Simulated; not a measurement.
# N on a Al(110) slab cut from the Fm-3m phase: a line through an energy map

One line of a two-coordinate grid on N on a Al(110) slab cut from the Fm-3m phase (4 atoms of substrate and one adsorbate in a 1 × 1 cell): position of N5 along the second surface vector, from above Al4 is varied, at position of N5 along the first surface vector, from above Al4 = 0.000.

Program: an electronic-structure code. Level of theory: DFT PBE, scalar-relativistic, plane waves, PAW. These are calculated values, not measurements.

3 further runs of the same task are left out: 3 set aside as unsound or not needed.

### 1 The system as given

It takes space group Pmm2 (No. 25, orthorhombic). Conventional cell: a = 2.857 Å, b = 4.040 Å, c = 19.743 Å, α = 90.00°, β = 90.00°, γ = 90.00°. Around Al (site symmetry mm2) lie 7 Al at 2.86 to 2.90 Å. Al (site symmetry mm2) is surrounded by 11 Al at 2.81 to 2.88 Å. Al (site symmetry mm2) is surrounded by 11 Al at 2.81 to 2.90 Å. Around N (site symmetry mm2) lie 1 Al at 1.92 Å.

Coordinates:

```xyz
5
Lattice="2.8568 0.0000 0.0000 0.0000 4.0401 0.0000 0.0000 0.0000 19.7433" Properties=species:S:1:pos:R:3 pbc="T T T"
Al    1.4284    2.0200    4.0000
Al    0.0000    0.0000    5.4284
Al    1.4284    2.0200    6.9012
Al    0.0000    0.0000    8.2433
N     0.0000    0.0000   10.1633
```

This is the geometry of the first run shown, built on a cell relaxed beforehand with the same method.

### 2 Plan of the line

Atoms count from 1 in the order of the input.

N is moved over the surface cell; relaxed at each place: the height of the adsorbate's atoms; substrate rigid; the origin of the map has the adsorbate above Al4.

The axes are (1) position of N5 along the first surface vector, from above Al4: 6 values from 0.000 to 0.833, periodic; (2) position of N5 along the second surface vector, from above Al4: 10 values from 0.0 to 0.9, periodic.

Relaxed at each point: the height of the adsorbate's atoms; substrate rigid. Points are written as (first, second).

The two vectors of the plane (Å): (2.857, 0.000, 0.000); (0.000, 4.040, 0.000).

### 3 Grid point (0/6, 0/10) of the map's two axes

File input.yaml:

```yaml
crystal:
  lattice:
    - [2.8567582918, 0.0, 0.0]
    - [0.0, 4.0400663207, 0.0]
    - [0.0, 0.0, 19.7432786975]
  atoms:
    - { symbol: Al, position: [0.5, 0.5, 0.2026005944] }
    - { symbol: Al, position: [0.0, 0.0, 0.2749482105] }
    - { symbol: Al, position: [0.5, 0.5, 0.3495466415] }
    - { symbol: Al, position: [0.0, 0.0, 0.417523291] }
    - { symbol: "N", position: [0.0, 0.0, 0.5147715764] }
basis:
  ecutwfc: 420
kpoints:
  mp_grid: { grid: [9, 7, 1] }
hamiltonian:
  xc: pbe
  pseudopotentials: { kind: paw, paw: { folder: soft_1 } }
scf:
  occupations: { method: gaussian, width: 0.1 }
output:
  forces: true
  eigenvalues: true
relax:
  adjacent_minimum: "off"
  f_tol: 0.025
  max_steps: 16
  constraints: [{ sites: [0, 1, 2, 3] }, { sites: [4], fix: xy }]
efield:
  axis: 3
  dipole_correction: true
  ramp_width: 0.04
```

Launch:

```console
dft run input.yaml --threads 1 --pin off --max-ram 3072MiB --backend cpu --events-out ev --progress --plain --runs-dir out
```

The program printed:

```text
Warning: RAYON_NUM_THREADS=1 ignored (pool sized by the plan → 1); use --threads N
Engine: dft, aarch64-unknown-linux-gnu
Pseudopotentials: kind: paw
Pseudopotential: Al, paw, valence charge 3, recommended cutoff 420 eV (normal), <dir>
Pseudopotential: N, paw, valence charge 5, recommended cutoff 420 eV (normal), <dir>
Functional definition: PBE
  parameter kappa = 0.804
  parameter beta = 0.06672455060314922
  exchange = pbe_x(kappa = kappa, mu = beta*pi^2/3)
  correlation = pbe_c(beta = beta)
Crystal: 5 atoms, lattice volume = 227.867 Å³
Basis set: ecut = 420 eV, 4481 PW (Γ), exchange–correlation on 40×60×270 points (8 copies of the dense FFT grid, shifted against one another)
Bands: 14, of which v1, the nominal top of the filled ones, is band 9 counted from 1 (8 counted from 0)
Symmetry: 4 space group operations
Space group: Pmm2 (ITA 25), of the structure as read, at distance tolerance 6.1e-5 Å
k-points: 20 of 63
Non-local potential: Al, projectors of the file, l = 0: 2, l = 1: 2, l = 2: 1
Non-local potential: N, projectors of the file, l = 0: 2, l = 1: 2, l = 2: 1
PAW form: soft (Blöchl's): semilocal exchange-correlation on the pseudo side does not see the compensation charge
PAW one-centre angular grid: Al, 110 points (default); XC on 64 Gauss nodes
PAW one-centre angular grid: N, 110 points (default); XC on 64 Gauss nodes
Initial density: superposition of atomic densities (neutral atoms: chi_scale 0, normalization atom)
Initial wavefunctions: pseudopotential atomic-orbital guess
Functional: x = pbe(κ = 0.804, μ = 0.2195149727645171), c = pbe(β = 0.06672455060314922)
SCF iter   1: F=—  HF=-2531.551928 eV  |F-HF|=—  |Δ(HF+E_count)|=         —  Δρ=6.57e-2  dr2=6.06e1  ethr=3.10e-3  p=0.000 e·Å  D=5.50e-7 V/Å  ΔV_dip=-0.00 eV  dr2_dipole=2.81e1  V_vac-E_F(+/−)=7.51/7.51 eV  ⟨swp⟩=8.4  Hψ=2199  notcnv=0
efield: sawtooth ramp at fractional position 0.8387 (placed from the atoms, in the widest stretch of the axis that holds none; the zero of the levels goes with the place), width 0.0400; the density the first Hamiltonian is built on has a dipole p = 0.000 e·Å; the dipole correction subtracts the counter field D = 5.50e-7 V/Å, which shifts the + side's vacuum level by -0.00 eV against the − side's; the planar-averaged density in the ramp window peaks in size at 1.2e-6 e/Å³
preconditioner: auto → LDOS  [metal: Δε(μ)=0.051 eV  Ē_g=7.190 eV  σ=0.100 eV  W_gap=0.28  n_scr=20 (ndim 8)  ℏωp=10.1 eV  f_vac=0.486  D(μ)=1.90/eV (n_scr^D=6)  β→1.0]
SCF iter   2: F=—  HF=-2535.145755 eV  |F-HF|=—  |Δ(HF+E_count)|=    3.59e0  Δρ=1.11e-1  dr2=2.15e2  ethr=3.10e-3  p=-0.656 e·Å  D=-5.21e-1 V/Å  ΔV_dip=10.29 eV  dr2_dipole=1.40e2  V_vac-E_F(+/−)=10.07/-0.22 eV  ⟨swp⟩=6.7  Hψ=1194  notcnv=0  defer=19  recentre
SCF iter   3: F=—  HF=-2529.175498 eV  |F-HF|=—  |Δ(HF+E_count)|=    5.97e0  Δρ=1.88e-2  dr2=5.84e0  ethr=3.10e-3  p=-0.108 e·Å  D=-8.59e-2 V/Å  ΔV_dip=1.70 eV  dr2_dipole=3.51e0  V_vac-E_F(+/−)=7.78/6.08 eV  ⟨swp⟩=4.8  Hψ=959  notcnv=0  defer=11
SCF iter   4: F=—  HF=-2528.894853 eV  |F-HF|=—  |Δ(HF+E_count)|=   2.81e-1  Δρ=9.76e-3  dr2=2.26e-1  ethr=3.10e-3  p=-0.179 e·Å  D=-1.43e-1 V/Å  ΔV_dip=2.81 eV  dr2_dipole=2.01e-3  V_vac-E_F(+/−)=8.18/5.36 eV  ⟨swp⟩=1.9  Hψ=495  notcnv=0  defer=19
SCF iter   5: F=—  HF=-2528.892073 eV  |F-HF|=—  |Δ(HF+E_count)|=   2.78e-3  Δρ=8.32e-3  dr2=5.99e-1  ethr=1.33e-3  p=-0.311 e·Å  D=-2.47e-1 V/Å  ΔV_dip=4.88 eV  dr2_dipole=3.04e-1  V_vac-E_F(+/−)=8.22/3.34 eV  ⟨swp⟩=3.2  Hψ=493  notcnv=0  defer=19  recentre
SCF iter   6: F=—  HF=-2528.870506 eV  |F-HF|=—  |Δ(HF+E_count)|=   2.16e-2  Δρ=1.44e-3  dr2=1.55e-2  ethr=1.33e-3  p=-0.280 e·Å  D=-2.22e-1 V/Å  ΔV_dip=4.38 eV  dr2_dipole=6.58e-3  V_vac-E_F(+/−)=8.24/3.86 eV  ⟨swp⟩=2.0  Hψ=313  notcnv=0  defer=19
SCF iter   7: F=—  HF=-2528.870779 eV  |F-HF|=—  |Δ(HF+E_count)|=   2.74e-4  Δρ=3.80e-4  dr2=6.06e-4  ethr=9.12e-5  p=-0.277 e·Å  D=-2.20e-1 V/Å  ΔV_dip=4.34 eV  dr2_dipole=1.72e-5  V_vac-E_F(+/−)=8.27/3.93 eV  ⟨swp⟩=2.3  Hψ=437  notcnv=0  defer=17
SCF iter   8: F=—  HF=-2528.870853 eV  |F-HF|=—  |Δ(HF+E_count)|=   7.39e-5  Δρ=1.90e-4  dr2=2.36e-4  ethr=3.57e-6  p=-0.280 e·Å  D=-2.22e-1 V/Å  ΔV_dip=4.39 eV  dr2_dipole=3.07e-5  V_vac-E_F(+/−)=8.28/3.89 eV  ⟨swp⟩=2.4  Hψ=471  notcnv=0  defer=17
SCF iter   9: F=—  HF=-2528.870868 eV  |F-HF|=—  |Δ(HF+E_count)|=   1.49e-5  Δρ=4.18e-5  dr2=1.96e-5  ethr=1.39e-6  p=-0.280 e·Å  D=-2.22e-1 V/Å  ΔV_dip=4.39 eV  dr2_dipole=1.67e-5  V_vac-E_F(+/−)=8.28/3.89 eV  ⟨swp⟩=1.0  Hψ=263  notcnv=0  defer=17
SCF iter  10: F=-2528.870863 eV  HF=-2528.870871 eV  |F-HF|=8.58e-6  |Δ(HF+E_count)|=   3.03e-6  Δρ=1.65e-5  dr2=5.65e-6  ethr=9.19e-8  p=-0.281 e·Å  D=-2.23e-1 V/Å  ΔV_dip=4.40 eV  dr2_dipole=3.90e-6  V_vac-E_F(+/−)=8.28/3.88 eV  ⟨swp⟩=13.9  Hψ=2074  notcnv=0
SCF 1 converged in 10 iterations: F = -2528.870863 eV  dr2 = 5.65e-6
relax step   1: F+E_penalty+E_count = -2528.87086252 eV  Δ(F+E_penalty+E_count) = +0.000e0 eV  max|allowed force component| = 1.840e0 eV/Å  Δτ_max = 0.0000 Å  (10 SCF iters, dr2 threshold 1.56e-5 eV, accepted)
Initial density: handed on by an earlier stage of this run
Initial wavefunctions: those handed on with the density
SCF iter   1: F=—  HF=-2528.994727 eV  |F-HF|=—  |Δ(HF+E_count)|=         —  Δρ=9.72e-3  dr2=9.53e-1  ethr=3.10e-3  p=-0.281 e·Å  D=-2.23e-1 V/Å  ΔV_dip=4.40 eV  dr2_dipole=3.39e-1  V_vac-E_F(+/−)=8.46/4.05 eV  ⟨swp⟩=3.0  Hψ=792  notcnv=0  defer=13
efield: sawtooth ramp at fractional position 0.8387 (handed on by an earlier solve), width 0.0400; the density the first Hamiltonian is built on has a dipole p = -0.281 e·Å; the dipole correction subtracts the counter field D = -2.23e-1 V/Å, which shifts the + side's vacuum level by +4.40 eV against the − side's; the planar-averaged density in the ramp window peaks in size at 2.4e-6 e/Å³
preconditioner: auto → LDOS  [insulator: Δε(μ)=0.132 eV  Ē_g=6.498 eV  σ=0.100 eV  W_gap=0.61  n_scr=20 (ndim 8)  ℏωp=10.1 eV  f_vac=0.506  D(μ)=2.18/eV (n_scr^D=8)  ε∞_Penn≈3.4  β→1.0]
SCF iter   2: F=—  HF=-2528.978597 eV  |F-HF|=—  |Δ(HF+E_count)|=   1.61e-2  Δρ=8.81e-3  dr2=1.01e0  ethr=3.10e-3  p=-0.307 e·Å  D=-2.44e-1 V/Å  ΔV_dip=4.82 eV  dr2_dipole=4.09e-1  V_vac-E_F(+/−)=8.47/3.65 eV  ⟨swp⟩=1.6  Hψ=473  notcnv=0  defer=16
SCF iter   3: F=—  HF=-2528.964937 eV  |F-HF|=—  |Δ(HF+E_count)|=   1.37e-2  Δρ=2.07e-3  dr2=6.52e-2  ethr=3.10e-3  p=-0.293 e·Å  D=-2.33e-1 V/Å  ΔV_dip=4.60 eV  dr2_dipole=2.70e-2  V_vac-E_F(+/−)=8.45/3.85 eV  ⟨swp⟩=1.1  Hψ=265  notcnv=0  defer=16
SCF iter   4: F=—  HF=-2528.967378 eV  |F-HF|=—  |Δ(HF+E_count)|=   2.44e-3  Δρ=4.08e-4  dr2=1.00e-3  ethr=3.84e-4  p=-0.287 e·Å  D=-2.28e-1 V/Å  ΔV_dip=4.50 eV  dr2_dipole=4.58e-4  V_vac-E_F(+/−)=8.39/3.89 eV  ⟨swp⟩=1.6  Hψ=336  notcnv=0  defer=17
SCF iter   5: F=—  HF=-2528.967029 eV  |F-HF|=—  |Δ(HF+E_count)|=   3.49e-4  Δρ=9.83e-5  dr2=4.98e-5  ethr=5.91e-6  p=-0.286 e·Å  D=-2.27e-1 V/Å  ΔV_dip=4.48 eV  dr2_dipole=4.43e-7  V_vac-E_F(+/−)=8.40/3.92 eV  ⟨swp⟩=2.0  Hψ=442  notcnv=0  defer=17
SCF iter   6: F=-2528.967082 eV  HF=-2528.967081 eV  |F-HF|=5.18e-7  |Δ(HF+E_count)|=   5.24e-5  Δρ=4.02e-5  dr2=6.82e-6  ethr=2.93e-7  p=-0.286 e·Å  D=-2.27e-1 V/Å  ΔV_dip=4.48 eV  dr2_dipole=1.92e-7  V_vac-E_F(+/−)=8.40/3.91 eV  ⟨swp⟩=11.3  Hψ=1967  notcnv=0
SCF 2 converged in 6 iterations: F = -2528.967082 eV  dr2 = 6.82e-6
relax step   2: F+E_penalty+E_count = -2528.96708180 eV  Δ(F+E_penalty+E_count) = -9.622e-2 eV  max|allowed force component| = 1.038e0 eV/Å  Δτ_max = 0.0657 Å  (6 SCF iters, dr2 threshold 1.00e-4 eV, accepted)
SCF iter   1: F=—  HF=-2529.041189 eV  |F-HF|=—  |Δ(HF+E_count)|=         —  Δρ=1.22e-2  dr2=1.47e0  ethr=3.10e-3  p=-0.286 e·Å  D=-2.27e-1 V/Å  ΔV_dip=4.48 eV  dr2_dipole=5.03e-1  V_vac-E_F(+/−)=8.58/4.09 eV  ⟨swp⟩=3.2  Hψ=861  notcnv=0  defer=16
efield: sawtooth ramp at fractional position 0.8387 (handed on by an earlier solve), width 0.0400; the density the first Hamiltonian is built on has a dipole p = -0.286 e·Å; the dipole correction subtracts the counter field D = -2.27e-1 V/Å, which shifts the + side's vacuum level by +4.48 eV against the − side's; the planar-averaged density in the ramp window peaks in size at 1.5e-6 e/Å³
preconditioner: auto → LDOS  [metal: Δε(μ)=0.092 eV  Ē_g=6.550 eV  σ=0.100 eV  W_gap=0.43  n_scr=20 (ndim 8)  ℏωp=10.1 eV  f_vac=0.509  D(μ)=2.08/eV (n_scr^D=8)  β→1.0]
SCF iter   2: F=—  HF=-2529.023311 eV  |F-HF|=—  |Δ(HF+E_count)|=   1.79e-2  Δρ=1.13e-2  dr2=1.77e0  ethr=3.10e-3  p=-0.320 e·Å  D=-2.54e-1 V/Å  ΔV_dip=5.01 eV  dr2_dipole=7.25e-1  V_vac-E_F(+/−)=8.63/3.62 eV  ⟨swp⟩=1.9  Hψ=493  notcnv=0  defer=17
SCF iter   3: F=—  HF=-2528.993431 eV  |F-HF|=—  |Δ(HF+E_count)|=   2.99e-2  Δρ=2.60e-3  dr2=1.06e-1  ethr=3.10e-3  p=-0.299 e·Å  D=-2.38e-1 V/Å  ΔV_dip=4.69 eV  dr2_dipole=4.18e-2  V_vac-E_F(+/−)=8.60/3.90 eV  ⟨swp⟩=1.1  Hψ=264  notcnv=0  defer=17
SCF iter   4: F=—  HF=-2528.997310 eV  |F-HF|=—  |Δ(HF+E_count)|=   3.88e-3  Δρ=4.99e-4  dr2=2.04e-3  ethr=6.21e-4  p=-0.293 e·Å  D=-2.33e-1 V/Å  ΔV_dip=4.59 eV  dr2_dipole=9.11e-4  V_vac-E_F(+/−)=8.53/3.93 eV  ⟨swp⟩=1.7  Hψ=372  notcnv=0  defer=17
SCF iter   5: F=—  HF=-2528.996757 eV  |F-HF|=—  |Δ(HF+E_count)|=   5.53e-4  Δρ=1.78e-4  dr2=6.72e-5  ethr=1.20e-5  p=-0.291 e·Å  D=-2.31e-1 V/Å  ΔV_dip=4.56 eV  dr2_dipole=5.02e-7  V_vac-E_F(+/−)=8.53/3.97 eV  ⟨swp⟩=1.8  Hψ=426  notcnv=0  defer=17
SCF iter   6: F=—  HF=-2528.996895 eV  |F-HF|=—  |Δ(HF+E_count)|=   1.38e-4  Δρ=8.38e-5  dr2=2.32e-5  ethr=3.95e-7  p=-0.291 e·Å  D=-2.31e-1 V/Å  ΔV_dip=4.56 eV  dr2_dipole=2.00e-6  V_vac-E_F(+/−)=8.53/3.97 eV  ⟨swp⟩=11.2  Hψ=1911  notcnv=0
SCF iter   7: F=-2528.996905 eV  HF=-2528.996907 eV  |F-HF|=1.41e-6  |Δ(HF+E_count)|=   1.23e-5  Δρ=3.55e-5  dr2=6.21e-6  ethr=1.37e-7  p=-0.291 e·Å  D=-2.31e-1 V/Å  ΔV_dip=4.56 eV  dr2_dipole=1.41e-6  V_vac-E_F(+/−)=8.53/3.97 eV  ⟨swp⟩=4.8  Hψ=1273  notcnv=0
SCF 3 converged in 7 iterations: F = -2528.996905 eV  dr2 = 6.21e-6
relax step   3: F+E_penalty+E_count = -2528.99690537 eV  Δ(F+E_penalty+E_count) = -2.982e-2 eV  max|allowed force component| = 3.290e-1 eV/Å  Δτ_max = 0.0750 Å  (7 SCF iters, dr2 threshold 6.73e-5 eV, accepted)
iter 1 solved again at ethr=3.24e-4 eV; its pass at ethr=3.10e-3 eV (dr2=5.51e-2 eV) is discarded
SCF iter   1: F=—  HF=-2529.001345 eV  |F-HF|=—  |Δ(HF+E_count)|=         —  Δρ=2.35e-3  dr2=5.44e-2  ethr=3.24e-4  p=-0.291 e·Å  D=-2.31e-1 V/Å  ΔV_dip=4.56 eV  dr2_dipole=1.93e-2  V_vac-E_F(+/−)=8.48/3.92 eV  ⟨swp⟩=1.0  Hψ=1040  notcnv=0  defer=3
efield: sawtooth ramp at fractional position 0.8387 (handed on by an earlier solve), width 0.0400; the density the first Hamiltonian is built on has a dipole p = -0.291 e·Å; the dipole correction subtracts the counter field D = -2.31e-1 V/Å, which shifts the + side's vacuum level by +4.56 eV against the − side's; the planar-averaged density in the ramp window peaks in size at 1.5e-6 e/Å³
preconditioner: auto → LDOS  [metal: Δε(μ)=0.088 eV  Ē_g=6.480 eV  σ=0.100 eV  W_gap=0.43  n_scr=20 (ndim 8)  ℏωp=10.1 eV  f_vac=0.509  D(μ)=2.29/eV (n_scr^D=8)  β→1.0]
SCF iter   2: F=—  HF=-2528.999928 eV  |F-HF|=—  |Δ(HF+E_count)|=   1.42e-3  Δρ=2.32e-3  dr2=6.77e-2  ethr=3.20e-4  p=-0.284 e·Å  D=-2.25e-1 V/Å  ΔV_dip=4.45 eV  dr2_dipole=2.62e-2  V_vac-E_F(+/−)=8.46/4.02 eV  ⟨swp⟩=1.1  Hψ=267  notcnv=0  defer=3
SCF iter   3: F=—  HF=-2528.999244 eV  |F-HF|=—  |Δ(HF+E_count)|=   6.84e-4  Δρ=4.53e-4  dr2=2.00e-3  ethr=3.20e-4  p=-0.288 e·Å  D=-2.29e-1 V/Å  ΔV_dip=4.51 eV  dr2_dipole=8.52e-4  V_vac-E_F(+/−)=8.48/3.97 eV  ⟨swp⟩=1.1  Hψ=266  notcnv=0  defer=3
SCF iter   4: F=—  HF=-2528.999436 eV  |F-HF|=—  |Δ(HF+E_count)|=   1.92e-4  Δρ=9.69e-5  dr2=3.85e-5  ethr=1.18e-5  p=-0.290 e·Å  D=-2.30e-1 V/Å  ΔV_dip=4.55 eV  dr2_dipole=1.02e-5  V_vac-E_F(+/−)=8.51/3.96 eV  ⟨swp⟩=2.1  Hψ=361  notcnv=0  defer=4
SCF iter   5: F=—  HF=-2528.999455 eV  |F-HF|=—  |Δ(HF+E_count)|=   1.85e-5  Δρ=3.99e-5  dr2=1.24e-5  ethr=6.40e-8  p=-0.290 e·Å  D=-2.30e-1 V/Å  ΔV_dip=4.54 eV  dr2_dipole=5.42e-6  V_vac-E_F(+/−)=8.50/3.96 eV  ⟨swp⟩=10.7  Hψ=1803  notcnv=0
SCF iter   6: F=-2528.999463 eV  HF=-2528.999464 eV  |F-HF|=1.12e-6  |Δ(HF+E_count)|=   9.45e-6  Δρ=2.12e-5  dr2=2.55e-6  ethr=6.40e-8  p=-0.289 e·Å  D=-2.30e-1 V/Å  ΔV_dip=4.54 eV  dr2_dipole=4.91e-11  V_vac-E_F(+/−)=8.50/3.96 eV  ⟨swp⟩=7.8  Hψ=1405  notcnv=0
SCF 4 converged in 6 iterations: F = -2528.999463 eV  dr2 = 2.55e-6
relax step   4: F+E_penalty+E_count = -2528.99946309 eV  Δ(F+E_penalty+E_count) = -2.558e-3 eV  max|allowed force component| = 7.131e-3 eV/Å  Δτ_max = 0.0153 Å  (6 SCF iters, dr2 threshold 1.09e-5 eV, accepted)
iter 1 solved again at ethr=1.31e-8 eV; its pass at ethr=3.10e-3 eV (dr2=2.23e-6 eV) is discarded
SCF iter   1: F=—  HF=-2528.999544 eV  |F-HF|=—  |Δ(HF+E_count)|=         —  Δρ=2.09e-5  dr2=2.24e-6  ethr=1.31e-8  p=-0.289 e·Å  D=-2.30e-1 V/Å  ΔV_dip=4.54 eV  dr2_dipole=1.03e-8  V_vac-E_F(+/−)=8.50/3.96 eV  ⟨swp⟩=1.0  Hψ=1040  notcnv=0
efield: sawtooth ramp at fractional position 0.8387 (handed on by an earlier solve), width 0.0400; the density the first Hamiltonian is built on has a dipole p = -0.289 e·Å; the dipole correction subtracts the counter field D = -2.30e-1 V/Å, which shifts the + side's vacuum level by +4.54 eV against the − side's; the planar-averaged density in the ramp window peaks in size at 1.9e-6 e/Å³
preconditioner: auto → LDOS  [metal: Δε(μ)=0.092 eV  Ē_g=6.490 eV  σ=0.100 eV  W_gap=0.44  n_scr=20 (ndim 8)  ℏωp=10.1 eV  f_vac=0.509  D(μ)=2.22/eV (n_scr^D=8)  β→1.0]
SCF iter   2: F=—  HF=-2528.999465 eV  |F-HF|=—  |Δ(HF+E_count)|=   7.88e-5  Δρ=1.55e-5  dr2=3.87e-6  ethr=1.31e-8  p=-0.290 e·Å  D=-2.30e-1 V/Å  ΔV_dip=4.54 eV  dr2_dipole=1.33e-6  V_vac-E_F(+/−)=8.50/3.96 eV  ⟨swp⟩=2.0  Hψ=433  notcnv=0
SCF iter   3: F=-2528.999465 eV  HF=-2528.999464 eV  |F-HF|=4.54e-7  |Δ(HF+E_count)|=   3.82e-7  Δρ=5.30e-6  dr2=9.69e-8  ethr=5.88e-10  p=-0.290 e·Å  D=-2.30e-1 V/Å  ΔV_dip=4.54 eV  dr2_dipole=2.52e-8  V_vac-E_F(+/−)=8.50/3.96 eV  ⟨swp⟩=5.9  Hψ=1386  notcnv=0
SCF 5 converged in 3 iterations: F = -2528.999465 eV  dr2 = 9.69e-8
relax step   5: F+E_penalty+E_count = -2528.99946488 eV  Δ(F+E_penalty+E_count) = -1.788e-6 eV  max|allowed force component| = 5.844e-3 eV/Å  Δτ_max = 0.0000 Å  (3 SCF iters, accepted)
SCF converged after 3 iterations
Free energy (F): -2528.999465 eV
Harris-Foulkes:  -2528.999464 eV  (|F-HF|=4.54e-7)
Internal energy: -2528.988349 eV  (E = F + TS)
E sigma→0 (E₀):  -2528.993907 eV
Entropy (-TS):   -0.011116 eV (-2.223 meV/atom)
Fermi energy:    -1.779464 eV
Dipole field:    D = -0.230100 V/Å  (p = -0.289758 e·Å, saw-weighted, corrected)
Work function:   Φ+ = 8.5006 eV   Φ− = 3.9575 eV
Levels:          The Fermi level and band energies are counted from a zero that moves with the ramp; work functions are not
--- Per-component energies (eV) ---
  E_band       = -102.814123
  E_kinetic    = 202.543393
  E_local      = -2931.951126  (includes V_loc(G=0)·N_el)
  E_nonlocal   = 78.268423
  E_hartree    = 1381.193044
  E_xc         = -203.209353
  E_vxc        = -182.384193  (∫ρ·V_xc dr)
  E_paw        = -2004.170046  (= ΣΔE_a)
  E_vpaw       = -32.545376  (= ΣTr[D̂ρ^β])
  E_aug_tail   = 0.000718  (compensation charges beyond the density's cutoff)
  E_efield     = 0.033337  (sawtooth field / dipole correction)
  E_vefield    = 0.876664  (∫n·V_field dr)
  E_ewald      = 948.303262
  E_smearing   = -0.011116  (= −TS)
  E_closure    = -0.000000  (closes the sum)
  Σ components = -2528.999465   (vs F -2528.999465, Δ=0.00e0)
--- Forces (eV/Å), atoms counted from 1 ---
  atom   1  Al     0.00000000     0.00000000     0.35941062
  atom   2  Al     0.00000000     0.00000000    -0.25321409
  atom   3  Al     0.00000000     0.00000000    -0.12839004
  atom   4  Al     0.00000000     0.00000000     0.01636838
  atom   5  N      0.00000000     0.00000000     0.00584393
  max |Σ_I F_I| component: 1.88e-5 eV/Å
--- Band table (eV; the first three rows and the last of 20) ---
  k-point 0: bands = ["-14.4163", "-11.8379", "-9.2104", "-5.6944", "-3.8035", "-3.2790", "-2.2753", "-2.2301", "-1.2869", "-0.9845", "-0.3704", "0.6250", "1.8619", "2.5900"]
  k-point 1: bands = ["-14.3990", "-11.6590", "-9.0421", "-5.6052", "-5.4154", "-3.2289", "-3.0793", "-1.8980", "-0.9776", "-0.3662", "-0.2898", "1.2327", "1.9709", "2.4275"]
  k-point 2: bands = ["-14.3601", "-11.1218", "-8.5557", "-7.3292", "-5.4084", "-4.5214", "-3.1827", "-2.3450", "-0.8589", "-0.3566", "0.0165", "2.5492", "2.5833", "3.0754"]
  k-point 19: bands = ["-13.5742", "-6.7885", "-5.6216", "-4.9144", "-4.3933", "-3.8036", "-3.6903", "-2.8308", "-2.4037", "-1.9163", "-1.8747", "-0.8826", "-0.4467", "1.1141"]
--- Relaxed structure (5 steps of the walk, 5 accepted, 0 SCFs on fresh bases) ---
  F+E_penalty+E_count = -2528.99946488 eV   max|allowed force component| = 5.844e-3 eV/Å
  atoms:
    - { symbol: Al, position: [0.5, 0.5, 0.2026005944] }
    - { symbol: Al, position: [0.0, 0.0, 0.2749482105] }
    - { symbol: Al, position: [0.5, 0.5, 0.3495466415] }
    - { symbol: Al, position: [0.0, 0.0, 0.4175232910000001] }
    - { symbol: N, position: [0.0, 0.0, 0.508420882950816] }
```

It took 29 s on 1 thread of Arm Neoverse V2, shared host; peak memory 0.38 GiB.

The steps of the relaxation:

```
step  energy from step 1 (eV/cell)  largest force component (eV/Å)
   1                        0.0000                          1.8402
   2                       -0.0962                          1.0376
   3                       -0.1260                          0.3290
   4                       -0.1286                          0.0071
   5                       -0.1286                          0.0058
```

Step 1 is the start.

A dipole layer in the vacuum cancels the field that periodic copies would set up if the slab's two faces differ.

Atoms 1, 2, 3, 4 (counted from 1; the input counts from 0) are held at their places.

From the log: work function 8.50 eV (top face), 3.96 eV (bottom face); dipole along +c -0.290 e·Å per cell.

[end of part 1 of 4]
